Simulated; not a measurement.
# TiOs: what a guessed cell relaxes into, part 2 of 3

Where does this trial cell of TiOs go when cell and atoms are let free?

DFT PBE, scalar-relativistic, plane waves, PAW. The steps go on from the part before.

## Step 3: A loose first relaxation

input.yaml

```yaml
crystal:
  lattice:
    - [4.36233, 0.0, 0.0]
    - [-2.181165, 3.777889, 0.0]
    - [0.0, 0.0, 15.0]
  atoms:
    - { symbol: Ti, position: [0.66666667, 0.33333333, 0.5296819] }
    - { symbol: Os, position: [0.0, 0.0, 0.4703181] }
  periodic: [true, true, false]
basis:
  ecutwfc: 420
kpoints:
  mp_grid: { grid: [6, 6, 1] }
hamiltonian:
  xc: pbe
scf:
  occupations: { method: gaussian, width: 0.1 }
  lower_state_search: "off"
output:
  forces: true
  stress: true
  eigenvalues: true
relax:
  adjacent_minimum: "off"
  f_tol: 0.04
  max_steps: 70
  cell: { stress_2d_tol: 0.16 }
```

The run is started by

```
$ dft run input.yaml --threads 1 --pin off --max-ram 2560MiB --backend cpu --events-out ev --progress --plain --runs-dir out
```

The program printed:

```text
Warning: crystal.periodic: the lattice vector that does not repeat stood 0.000° off the slab's normal, 15.000 Å along it as the deck builds it. The run solves the slab on a vector along the normal, 25.581 Å long, with every atom where it was (on the deck's vector they left 14.11 Å outside them, and the widest stretch free of ions among them is 0.89 Å). A fractional position that the run reports is one of the run's cell, which starts as this one, and not of the deck's: it goes into a deck with that cell's vectors. The slab on that cell runs as it stands in a deck that lists each atom with its symbol and moment, types crystal.periodic and leaves out crystal.checkpoint, crystal.saddle_side, crystal.structure_sha256, crystal.space_group, crystal.setting, crystal.reduce_to_primitive, crystal.supercell, crystal.defects and each atom's wyckoff. Where those keys changed the vectors of the plane, lay the indices of each lattice_plane and lattice_line anew on these rows. Along the normal they count this vector already. An outside_sphere can name other atoms there (type this run's as sites). In the order of the run's atom list the slab is: crystal.lattice: [[4.36233, 0.0, 0.0], [-2.181165, 3.777889, 0.0], [0.0, -0.0, 25.580914]]; position: [0.6666666699999999, 0.33333333, 0.31059204921294054]; position: [0.0, 0.0, 0.2757826205897099];
Warning: RAYON_NUM_THREADS=1 ignored (pool sized by the plan → 1); use --threads N
crystal.periodic: the lattice vector that does not repeat stood 0.000° off the slab's normal, 15.000 Å along it as the deck builds it. The run solves the slab on a vector along the normal, 25.581 Å long, with every atom where it was (on the deck's vector they left 14.11 Å outside them, and the widest stretch free of ions among them is 0.89 Å). A fractional position that the run reports is one of the run's cell, which starts as this one, and not of the deck's: it goes into a deck with that cell's vectors. The slab on that cell runs as it stands in a deck that lists each atom with its symbol and moment, types crystal.periodic and leaves out crystal.checkpoint, crystal.saddle_side, crystal.structure_sha256, crystal.space_group, crystal.setting, crystal.reduce_to_primitive, crystal.supercell, crystal.defects and each atom's wyckoff. Where those keys changed the vectors of the plane, lay the indices of each lattice_plane and lattice_line anew on these rows. Along the normal they count this vector already. An outside_sphere can name other atoms there (type this run's as sites). In the order of the run's atom list the slab is: crystal.lattice: [[4.36233, 0.0, 0.0], [-2.181165, 3.777889, 0.0], [0.0, -0.0, 25.580914]]; position: [0.6666666699999999, 0.33333333, 0.31059204921294054]; position: [0.0, 0.0, 0.2757826205897099];
Engine: dft, x86_64-unknown-linux-gnu
Pseudopotentials: kind: paw
Pseudopotential: Ti, paw, valence charge 12, recommended cutoff 420 eV (normal), Ti.paw
Pseudopotential: Os, paw, valence charge 16, recommended cutoff 420 eV (normal), Os.paw
Functional definition: PBE
  parameter kappa = 0.804
  parameter beta = 0.06672455060314922
  exchange = pbe_x(kappa = kappa, mu = beta*pi^2/3)
  correlation = pbe_c(beta = beta)
Crystal: 2 atoms, lattice volume = 421.584 Å³
Basis set: ecut = 420 eV, 8335 PW (Γ), exchange–correlation on 60×60×360 points (8 copies of the dense FFT grid, shifted against one another)
Bands: 18, of which v1, the nominal top of the filled ones, is band 14 counted from 1 (13 counted from 0)
Symmetry: 6 space group operations
Space group: P3m1 (ITA 156), of the structure as read, at distance tolerance 7.5e-5 Å
k-points: 7 of 36 (time reversal used)
Non-local potential: Ti, projectors of the file, l = 0: 3, l = 1: 2, l = 2: 3, l = 3: 1
Non-local potential: Os, projectors of the file, l = 0: 3, l = 1: 2, l = 2: 2, l = 3: 1
PAW form: soft (Blöchl's): semilocal exchange-correlation on the pseudo side does not see the compensation charge
PAW one-centre angular grid: Ti, 590 points (default); XC on 64 Gauss nodes
PAW one-centre angular grid: Os, 590 points (default); XC on 64 Gauss nodes
Initial density: superposition of atomic densities (neutral atoms: chi_scale 0, normalization atom), corrected by the library's trained network
Initial wavefunctions: pseudopotential atomic-orbital guess
Functional: x = pbe(κ = 0.804, μ = 0.2195149727645171), c = pbe(β = 0.06672455060314922)
SCF iter   1: F=—  HF=-13879.095552 eV  |F-HF|=—  |Δ(HF+E_count)|=         —  Δρ=7.19e-3  dr2=4.79e-1  ethr=1.77e-3  ⟨swp⟩=7.7  Hψ=735  notcnv=0
preconditioner: auto → Resta (q_TF=auto, 1.736 Å⁻¹)  ε∞=8.2  [insulator: Δε(μ)=0.601 eV  Ē_g=2.333 eV  σ=0.100 eV  W_gap=1.00  n_scr=44 (ndim 8)  ℏωp=6.3 eV  f_vac=0.789  D(μ)=0.00/eV (n_scr^D=0)  ε∞_Penn≈8.2  vacuum switching on, ρ_ref=3.9e-4 e/Å³]
SCF iter   2: F=—  HF=-13879.510548 eV  |F-HF|=—  |Δ(HF+E_count)|=   4.15e-1  Δρ=3.53e-2  dr2=1.29e1  ethr=1.71e-3  ⟨swp⟩=2.6  Hψ=261  notcnv=0  recentre
preconditioner: auto → LDOS  [insulator: Δε(μ)=0.316 eV  Ē_g=2.015 eV  σ=0.100 eV  W_gap=0.97  n_scr=44 (ndim 8)  ℏωp=6.3 eV  f_vac=0.790  D(μ)=0.38/eV (n_scr^D=2)  ε∞_Penn≈10.7  β→1.0]
SCF iter   3: F=—  HF=-13879.082213 eV  |F-HF|=—  |Δ(HF+E_count)|=   4.28e-1  Δρ=5.23e-3  dr2=2.60e-1  ethr=1.71e-3  ⟨swp⟩=3.0  Hψ=208  notcnv=0
SCF iter   4: F=—  HF=-13879.068125 eV  |F-HF|=—  |Δ(HF+E_count)|=   1.41e-2  Δρ=1.26e-3  dr2=1.43e-2  ethr=9.29e-4  ⟨swp⟩=1.6  Hψ=180  notcnv=0
SCF iter   5: F=—  HF=-13879.068197 eV  |F-HF|=—  |Δ(HF+E_count)|=   7.18e-5  Δρ=1.28e-3  dr2=1.40e-2  ethr=5.11e-5  ⟨swp⟩=3.0  Hψ=202  notcnv=0
SCF iter   6: F=—  HF=-13879.067979 eV  |F-HF|=—  |Δ(HF+E_count)|=   2.18e-4  Δρ=9.49e-4  dr2=7.40e-3  ethr=5.00e-5  ⟨swp⟩=2.1  Hψ=165  notcnv=0
SCF iter   7: F=—  HF=-13879.067612 eV  |F-HF|=—  |Δ(HF+E_count)|=   3.67e-4  Δρ=6.42e-4  dr2=3.34e-3  ethr=2.64e-5  ⟨swp⟩=1.3  Hψ=133  notcnv=0
SCF iter   8: F=—  HF=-13879.067402 eV  |F-HF|=—  |Δ(HF+E_count)|=   2.10e-4  Δρ=4.31e-5  dr2=3.45e-5  ethr=1.19e-5  ⟨swp⟩=2.0  Hψ=160  notcnv=0
SCF iter   9: F=—  HF=-13879.067474 eV  |F-HF|=—  |Δ(HF+E_count)|=   7.20e-5  Δρ=2.82e-5  dr2=7.77e-6  ethr=1.23e-7  ⟨swp⟩=3.3  Hψ=238  notcnv=0
SCF iter  10: F=—  HF=-13879.067473 eV  |F-HF|=—  |Δ(HF+E_count)|=   1.18e-6  Δρ=9.06e-6  dr2=5.52e-7  ethr=2.77e-8  ⟨swp⟩=2.4  Hψ=185  notcnv=0
SCF iter  11: F=—  HF=-13879.067473 eV  |F-HF|=—  |Δ(HF+E_count)|=   3.47e-8  Δρ=4.63e-6  dr2=1.43e-7  ethr=1.97e-9  ⟨swp⟩=3.0  Hψ=246  notcnv=0
SCF iter  12: F=-13879.067473 eV  HF=-13879.067473 eV  |F-HF|=1.30e-8  |Δ(HF+E_count)|=   2.36e-8  Δρ=5.97e-7  dr2=1.20e-9  ethr=3.57e-10  ⟨swp⟩=8.9  Hψ=588  notcnv=0
SCF 1 converged in 12 iterations: F = -13879.067473 eV  dr2 = 1.20e-9
relax step   1: F+E_penalty+E_count = -13879.06747311 eV  Δ(F+E_penalty+E_count) = +0.000e0 eV  max|allowed force component| = 1.583e0 eV/Å  Δτ_max = 0.0000 Å  P = -9.044 N/m  Ω = 421.584 Å³  fix = [c, alpha, beta]  reactions: c -0.000 N/m  (12 SCF iters, dr2 threshold 1.00e-7 eV, accepted)
Crystal: 2 atoms, lattice volume = 399.998 Å³
Basis set: ecut = 420 eV, 7807 PW (Γ), exchange–correlation on 60×60×360 points (8 copies of the dense FFT grid, shifted against one another)
Initial density: handed on by an earlier stage of this run
Initial wavefunctions: those handed on with the density
iter 1 solved again at ethr=7.28e-4 eV; its pass at ethr=3.10e-3 eV (dr2=2.04e-1 eV) is discarded
SCF iter   1: F=—  HF=-13879.734196 eV  |F-HF|=—  |Δ(HF+E_count)|=         —  Δρ=6.87e-3  dr2=2.11e-1  ethr=7.28e-4  ⟨swp⟩=1.7  Hψ=998  notcnv=0
preconditioner: auto → Resta (q_TF=auto, 1.751 Å⁻¹)  ε∞=6.8  [insulator: Δε(μ)=0.792 eV  Ē_g=2.669 eV  σ=0.100 eV  W_gap=1.00  n_scr=32 (ndim 8)  ℏωp=6.4 eV  f_vac=0.808  D(μ)=0.00/eV (n_scr^D=0)  ε∞_Penn≈6.8  vacuum switching on, ρ_ref=5.2e-4 e/Å³]
SCF iter   2: F=—  HF=-13879.769724 eV  |F-HF|=—  |Δ(HF+E_count)|=   3.55e-2  Δρ=8.69e-3  dr2=6.20e-1  ethr=7.28e-4  ⟨swp⟩=3.3  Hψ=216  notcnv=0  recentre
SCF iter   3: F=—  HF=-13879.742499 eV  |F-HF|=—  |Δ(HF+E_count)|=   2.72e-2  Δρ=6.37e-3  dr2=2.62e-1  ethr=7.28e-4  ⟨swp⟩=3.0  Hψ=220  notcnv=0
SCF iter   4: F=—  HF=-13879.734048 eV  |F-HF|=—  |Δ(HF+E_count)|=   8.45e-3  Δρ=2.64e-3  dr2=2.63e-2  ethr=7.28e-4  ⟨swp⟩=2.3  Hψ=178  notcnv=0
SCF iter   5: F=—  HF=-13879.742500 eV  |F-HF|=—  |Δ(HF+E_count)|=   8.45e-3  Δρ=1.28e-3  dr2=1.55e-2  ethr=9.40e-5  ⟨swp⟩=2.3  Hψ=192  notcnv=0
SCF iter   6: F=—  HF=-13879.743160 eV  |F-HF|=—  |Δ(HF+E_count)|=   6.60e-4  Δρ=4.36e-4  dr2=1.17e-3  ethr=5.53e-5  ⟨swp⟩=2.4  Hψ=190  notcnv=0
SCF iter   7: F=—  HF=-13879.744649 eV  |F-HF|=—  |Δ(HF+E_count)|=   1.49e-3  Δρ=1.43e-4  dr2=3.31e-4  ethr=4.19e-6  ⟨swp⟩=2.6  Hψ=202  notcnv=0
SCF iter   8: F=—  HF=-13879.744863 eV  |F-HF|=—  |Δ(HF+E_count)|=   2.14e-4  Δρ=1.90e-4  dr2=2.80e-4  ethr=1.18e-6  ⟨swp⟩=2.9  Hψ=182  notcnv=0
SCF iter   9: F=—  HF=-13879.744952 eV  |F-HF|=—  |Δ(HF+E_count)|=   8.96e-5  Δρ=5.46e-5  dr2=1.80e-5  ethr=9.98e-7  ⟨swp⟩=3.0  Hψ=185  notcnv=0
SCF iter  10: F=—  HF=-13879.745048 eV  |F-HF|=—  |Δ(HF+E_count)|=   9.59e-5  Δρ=1.20e-5  dr2=9.97e-7  ethr=6.42e-8  ⟨swp⟩=3.0  Hψ=205  notcnv=0
SCF iter  11: F=—  HF=-13879.745046 eV  |F-HF|=—  |Δ(HF+E_count)|=   2.42e-6  Δρ=6.29e-6  dr2=2.85e-7  ethr=3.56e-9  ⟨swp⟩=3.1  Hψ=219  notcnv=0
SCF iter  12: F=-13879.745046 eV  HF=-13879.745046 eV  |F-HF|=4.77e-10  |Δ(HF+E_count)|=   1.12e-7  Δρ=1.01e-6  dr2=1.13e-8  ethr=7.14e-10  ⟨swp⟩=10.6  Hψ=624  notcnv=0
SCF 2 converged in 12 iterations: F = -13879.745046 eV  dr2 = 1.13e-8
relax step   2: F+E_penalty+E_count = -13879.74504586 eV  Δ(F+E_penalty+E_count) = -6.776e-1 eV  max|allowed force component| = 3.893e-1 eV/Å  Δτ_max = 0.1951 Å  P = -6.572 N/m  Ω = 399.998 Å³  energy of the carried Pulay correction = +3.118e-4 eV  fix = [c, alpha, beta]  reactions: c -0.000 N/m  (12 SCF iters, dr2 threshold 2.00e-7 eV, accepted)
Crystal: 2 atoms, lattice volume = 360.999 Å³
Basis set: ecut = 420 eV, 7093 PW (Γ), exchange–correlation on 60×60×360 points (8 copies of the dense FFT grid, shifted against one another)
iter 1 solved again at ethr=3.24e-4 eV; its pass at ethr=3.10e-3 eV (dr2=9.07e-2 eV) is discarded
SCF iter   1: F=—  HF=-13880.338090 eV  |F-HF|=—  |Δ(HF+E_count)|=         —  Δρ=3.29e-3  dr2=9.19e-2  ethr=3.24e-4  ⟨swp⟩=1.6  Hψ=1066  notcnv=0
preconditioner: auto → none  [insulator: Δε(μ)=1.083 eV  Ē_g=3.123 eV  σ=0.100 eV  W_gap=1.00  n_scr=14 (ndim 8)  ℏωp=6.8 eV  f_vac=0.795  D(μ)=0.00/eV (n_scr^D=0)  ε∞_Penn≈5.7]
SCF iter   2: F=—  HF=-13880.324828 eV  |F-HF|=—  |Δ(HF+E_count)|=   1.33e-2  Δρ=4.92e-3  dr2=1.57e-1  ethr=3.24e-4  ⟨swp⟩=2.6  Hψ=211  notcnv=0
SCF iter   3: F=—  HF=-13880.362805 eV  |F-HF|=—  |Δ(HF+E_count)|=   3.80e-2  Δρ=9.24e-3  dr2=7.18e-1  ethr=3.24e-4  ⟨swp⟩=3.0  Hψ=231  notcnv=0  recentre
SCF iter   4: F=—  HF=-13880.312409 eV  |F-HF|=—  |Δ(HF+E_count)|=   5.04e-2  Δρ=1.24e-3  dr2=1.49e-2  ethr=3.24e-4  ⟨swp⟩=2.7  Hψ=233  notcnv=0
SCF iter   5: F=—  HF=-13880.311185 eV  |F-HF|=—  |Δ(HF+E_count)|=   1.22e-3  Δρ=6.36e-4  dr2=7.88e-4  ethr=5.31e-5  ⟨swp⟩=2.0  Hψ=180  notcnv=0
SCF iter   6: F=—  HF=-13880.311345 eV  |F-HF|=—  |Δ(HF+E_count)|=   1.60e-4  Δρ=2.76e-4  dr2=2.41e-4  ethr=2.81e-6  ⟨swp⟩=3.0  Hψ=249  notcnv=0
SCF iter   7: F=—  HF=-13880.311389 eV  |F-HF|=—  |Δ(HF+E_count)|=   4.43e-5  Δρ=2.22e-4  dr2=2.83e-4  ethr=8.61e-7  ⟨swp⟩=3.1  Hψ=256  notcnv=0
SCF iter   8: F=—  HF=-13880.311364 eV  |F-HF|=—  |Δ(HF+E_count)|=   2.53e-5  Δρ=1.37e-4  dr2=1.01e-4  ethr=8.61e-7  ⟨swp⟩=1.7  Hψ=141  notcnv=0
SCF iter   9: F=—  HF=-13880.311416 eV  |F-HF|=—  |Δ(HF+E_count)|=   5.21e-5  Δρ=4.52e-5  dr2=9.87e-6  ethr=3.60e-7  ⟨swp⟩=2.6  Hψ=175  notcnv=0
SCF iter  10: F=—  HF=-13880.311414 eV  |F-HF|=—  |Δ(HF+E_count)|=   2.64e-6  Δρ=9.62e-6  dr2=7.21e-7  ethr=3.53e-8  ⟨swp⟩=2.6  Hψ=211  notcnv=0
SCF iter  11: F=-13880.311413 eV  HF=-13880.311413 eV  |F-HF|=4.24e-8  |Δ(HF+E_count)|=   1.32e-7  Δρ=2.64e-6  dr2=4.80e-8  ethr=7.14e-10  ⟨swp⟩=11.6  Hψ=700  notcnv=0
SCF 3 converged in 11 iterations: F = -13880.311413 eV  dr2 = 4.80e-8
relax step   3: F+E_penalty+E_count = -13880.31141340 eV  Δ(F+E_penalty+E_count) = -5.664e-1 eV  max|allowed force component| = 6.110e-1 eV/Å  Δτ_max = 0.0470 Å  P = -4.066 N/m  Ω = 360.999 Å³  energy of the carried Pulay correction = +9.188e-4 eV  fix = [c, alpha, beta]  reactions: c -0.000 N/m  (11 SCF iters, dr2 threshold 2.00e-7 eV, accepted)
[... from here on, the SCF cycles and remarks between the steps are left out ...]
relax step   4: F+E_penalty+E_count = -13880.70387131 eV  Δ(F+E_penalty+E_count) = -3.925e-1 eV  max|allowed force component| = 5.721e-1 eV/Å  Δτ_max = 0.1240 Å  P = -2.057 N/m  Ω = 324.041 Å³  energy of the carried Pulay correction = +1.553e-3 eV  fix = [c, alpha, beta]  reactions: c -0.000 N/m  (11 SCF iters, dr2 threshold 2.00e-7 eV, accepted)
relax step   5: F+E_penalty+E_count = -13881.25476542 eV  Δ(F+E_penalty+E_count) = -5.509e-1 eV  max|allowed force component| = 4.155e-1 eV/Å  Δτ_max = 0.1830 Å  P = -5.029 N/m  Ω = 288.950 Å³  energy of the carried Pulay correction = +2.216e-3 eV  fix = [c, alpha, beta]  reactions: c -0.000 N/m  (10 SCF iters, dr2 threshold 2.00e-7 eV, accepted)
relax step   6: F+E_penalty+E_count = -13881.47387470 eV  Δ(F+E_penalty+E_count) = -2.191e-1 eV  max|allowed force component| = 2.615e0 eV/Å  Δτ_max = 0.1958 Å  P = -10.474 N/m  Ω = 256.018 Å³  energy of the carried Pulay correction = +2.901e-3 eV  fix = [c, alpha, beta]  reactions: c -0.000 N/m  (12 SCF iters, dr2 threshold 2.00e-7 eV, accepted)
relax step   7: F+E_penalty+E_count = -13882.15273313 eV  Δ(F+E_penalty+E_count) = -6.789e-1 eV  max|allowed force component| = 9.437e-1 eV/Å  Δτ_max = 0.0615 Å  P = -2.720 N/m  Ω = 224.970 Å³  energy of the carried Pulay correction = +3.609e-3 eV  fix = [c, alpha, beta]  reactions: c -0.000 N/m  (10 SCF iters, dr2 threshold 2.00e-7 eV, accepted)
relax step   8: F+E_penalty+E_count = -13882.32131420 eV  Δ(F+E_penalty+E_count) = -1.686e-1 eV  max|allowed force component| = 1.754e-1 eV/Å  Δτ_max = 0.1118 Å  P = -0.330 N/m  Ω = 195.744 Å³  energy of the carried Pulay correction = +4.335e-3 eV  fix = [c, alpha, beta]  reactions: c -0.000 N/m  (10 SCF iters, dr2 threshold 2.00e-7 eV, accepted)
relax step   9: F+E_penalty+E_count = -13882.33061546 eV  Δ(F+E_penalty+E_count) = -9.301e-3 eV  max|allowed force component| = 2.188e-1 eV/Å  Δτ_max = 0.0211 Å  P = +0.229 N/m  Ω = 191.093 Å³  energy of the carried Pulay correction = +4.457e-3 eV  fix = [c, alpha, beta]  reactions: c +0.000 N/m  (9 SCF iters, dr2 threshold 2.00e-7 eV, accepted)
relax step  10: F+E_penalty+E_count = -13882.38475856 eV  Δ(F+E_penalty+E_count) = -5.414e-2 eV  max|allowed force component| = 4.230e-1 eV/Å  Δτ_max = 0.0604 Å  P = -0.853 N/m  Ω = 182.528 Å³  energy of the carried Pulay correction = +4.685e-3 eV  fix = [c, alpha, beta]  reactions: c -0.000 N/m  (9 SCF iters, dr2 threshold 2.00e-7 eV, accepted)
Crystal: 2 atoms, lattice volume = 156.466 Å³
Basis set: ecut = 420 eV, 3127 PW (Γ), exchange–correlation on 60×60×360 points (8 copies of the dense FFT grid, shifted against one another)
SCF iter   1: F=—  HF=-13882.727352 eV  |F-HF|=—  |Δ(HF+E_count)|=         —  Δρ=3.37e-2  dr2=8.05e0  ethr=3.10e-3  ⟨swp⟩=12.6  Hψ=1058  notcnv=0
preconditioner: auto → LDOS  [insulator: Δε(μ)=0.199 eV  Ē_g=4.143 eV  σ=0.100 eV  W_gap=0.71  n_scr=16 (ndim 8)  ℏωp=10.3 eV  f_vac=0.733  D(μ)=2.39/eV (n_scr^D=12)  ε∞_Penn≈7.2  β→1.0]
SCF iter   2: F=—  HF=-13883.787655 eV  |F-HF|=—  |Δ(HF+E_count)|=    1.06e0  Δρ=5.65e-2  dr2=3.03e1  ethr=3.10e-3  ⟨swp⟩=5.3  Hψ=460  notcnv=0  defer=1  recentre
SCF iter   3: F=—  HF=-13882.441005 eV  |F-HF|=—  |Δ(HF+E_count)|=    1.35e0  Δρ=1.12e-2  dr2=5.72e-1  ethr=3.10e-3  ⟨swp⟩=4.4  Hψ=363  notcnv=0  defer=3
SCF iter   4: F=—  HF=-13882.425422 eV  |F-HF|=—  |Δ(HF+E_count)|=   1.56e-2  Δρ=3.22e-3  dr2=1.74e-1  ethr=2.04e-3  ⟨swp⟩=2.3  Hψ=201  notcnv=0  defer=2
SCF iter   5: F=—  HF=-13882.425341 eV  |F-HF|=—  |Δ(HF+E_count)|=   8.10e-5  Δρ=2.32e-3  dr2=8.54e-2  ethr=6.23e-4  ⟨swp⟩=1.9  Hψ=154  notcnv=0  defer=2
SCF iter   6: F=—  HF=-13882.425058 eV  |F-HF|=—  |Δ(HF+E_count)|=   2.83e-4  Δρ=1.47e-3  dr2=4.02e-2  ethr=3.05e-4  ⟨swp⟩=1.7  Hψ=164  notcnv=0  defer=2
SCF iter   7: F=—  HF=-13882.424778 eV  |F-HF|=—  |Δ(HF+E_count)|=   2.80e-4  Δρ=6.08e-4  dr2=6.96e-3  ethr=1.44e-4  ⟨swp⟩=1.1  Hψ=130  notcnv=0  defer=2
SCF iter   8: F=—  HF=-13882.424776 eV  |F-HF|=—  |Δ(HF+E_count)|=   2.59e-6  Δρ=1.00e-4  dr2=8.98e-5  ethr=2.49e-5  ⟨swp⟩=1.9  Hψ=148  notcnv=0  defer=2
SCF iter   9: F=—  HF=-13882.424910 eV  |F-HF|=—  |Δ(HF+E_count)|=   1.35e-4  Δρ=1.33e-4  dr2=2.50e-4  ethr=3.21e-7  ⟨swp⟩=3.9  Hψ=302  notcnv=0  defer=2
SCF iter  10: F=—  HF=-13882.424909 eV  |F-HF|=—  |Δ(HF+E_count)|=   1.35e-6  Δρ=1.01e-4  dr2=2.53e-5  ethr=3.21e-7  ⟨swp⟩=4.0  Hψ=275  notcnv=0  defer=2
SCF iter  11: F=—  HF=-13882.424904 eV  |F-HF|=—  |Δ(HF+E_count)|=   5.14e-6  Δρ=2.25e-5  dr2=1.83e-6  ethr=9.03e-8  ⟨swp⟩=3.1  Hψ=235  notcnv=0  defer=2
SCF iter  12: F=-13882.424904 eV  HF=-13882.424904 eV  |F-HF|=2.10e-7  |Δ(HF+E_count)|=   1.08e-7  Δρ=5.34e-6  dr2=5.76e-8  ethr=7.14e-10  ⟨swp⟩=14.1  Hψ=985  notcnv=0
the search or the solves at the SCF's close seem to have found levels that the self-consistency loop had missed (the run counts 1). By its estimate they hold under 1e-12 electrons; where the run keeps them, the occupations were computed again with them
SCF 11 converged in 12 iterations: F = -13882.424904 eV  dr2 = 5.76e-8
relax step  11: F+E_penalty+E_count = -13882.42490385 eV  Δ(F+E_penalty+E_count) = -4.015e-2 eV  max|allowed force component| = 3.034e-1 eV/Å  Δτ_max = 0.1709 Å  P = +4.660 N/m  Ω = 156.466 Å³  energy of the carried Pulay correction = +5.411e-3 eV  fix = [c, alpha, beta]  reactions: c +0.000 N/m  (12 SCF iters, dr2 threshold 2.00e-7 eV, accepted)
Step failed. What follows is not a result of the run: it is the report of the last solve that finished, which converged after 12 SCF iterations.
Free energy (F): -13882.424904 eV
Harris-Foulkes:  -13882.424904 eV  (|F-HF|=2.10e-7)
Internal energy: -13882.390157 eV  (E = F + TS)
E sigma→0 (E₀):  -13882.407530 eV
Entropy (-TS):   -0.034747 eV (-17.374 meV/atom)
Fermi energy:    -4.742421 eV
--- Per-component energies (eV) ---
  E_band       = -917.135315
  E_kinetic    = 837.078538
  E_local      = -60124.998359  (includes V_loc(G=0)·N_el)
  E_nonlocal   = 8.147069
  E_hartree    = 29574.952549
  E_xc         = -363.506266
  E_vxc        = -405.048263  (∫ρ·V_xc dr)
  E_paw        = -10060.524098  (= ΣΔE_a)
  E_vpaw       = -382.261235  (= ΣTr[D̂ρ^β])
  E_aug_tail   = -0.000021  (compensation charges beyond the density's cutoff)
  E_ewald      = 26246.460432
  E_smearing   = -0.034747  (= −TS)
  E_closure    = -0.000000  (closes the sum)
  Σ components = -13882.424904   (vs F -13882.424904, Δ=0.00e0)
--- Forces (eV/Å), atoms counted from 1 ---
  atom   1  Ti    -0.00000000     0.00000000     0.30342399
  atom   2  Os     0.00000000     0.00000000    -0.30336731
  max |Σ_I F_I| component: 5.67e-5 eV/Å
--- 2D stress c σ (N/m, compression-positive) ---
        4.648636      -0.000000       0.000000
       -0.000000       4.648636      -0.000000
        0.000000      -0.000000       0.000000
  P = ½ c Tr σ = 4.6486 N/m
--- Band table (eV; the first three rows and the last of 7) ---
  k-point 0: bands = ["-90.6069", "-61.3831", "-50.0814", "-49.5360", "-49.5360", "-37.6561", "-37.0325", "-37.0325", "-12.8077", "-9.6739", "-6.6899", "-6.6656", "-6.6656", "-5.1887", "-4.3800", "-4.2513", "-4.2513", "-3.0295"]
  k-point 1: bands = ["-90.5858", "-61.3262", "-50.0467", "-49.7887", "-49.5952", "-37.6091", "-37.3307", "-37.0982", "-11.6317", "-8.9172", "-7.3869", "-6.7310", "-6.0066", "-5.6457", "-4.7545", "-4.2088", "-4.2074", "-2.7407"]
  k-point 2: bands = ["-90.5436", "-61.2105", "-50.2745", "-49.9765", "-49.7120", "-37.9033", "-37.5147", "-37.2273", "-10.4425", "-8.8323", "-7.7272", "-6.2246", "-5.6561", "-4.7642", "-4.7345", "-3.0185", "-2.9751", "-1.8495"]
  k-point 6: bands = ["-90.5118", "-61.1224", "-50.2230", "-50.2201", "-49.9236", "-37.8345", "-37.8329", "-37.4434", "-8.3910", "-7.9569", "-7.0719", "-7.0552", "-7.0397", "-4.6860", "-4.6737", "-3.1018", "-2.5513", "-1.7646"]
  the weakly bound empty levels are not read free of the cell's end (walk_step)
End of that report.
Error: this geometry's ions and any external_charges that add to its thickness leave 10.49 Å inside the cut of a slab, less than keeps its energies, forces and levels apart from the length of the vector that does not repeat. The run stands on 25.6 Å: of a walk, start a new run from the last geometry that it wrote, on the cell written with it and without its state (checkpoint.read): that run sets the vector longer where half of it is under 11.4 Å longer than that thickness; else type it 28.5 Å high, and each fraction along it times the written length over the new; of a band, list its images (neb.initial_path)
```

It took 95 s on 1 thread of Intel Xeon Platinum 8259CL at 2.50GHz (Skylake/Cascade Lake), shared host; peak memory 0.55 GiB.

The program stopped on an error.

(Part 2 of 3 ends here.)
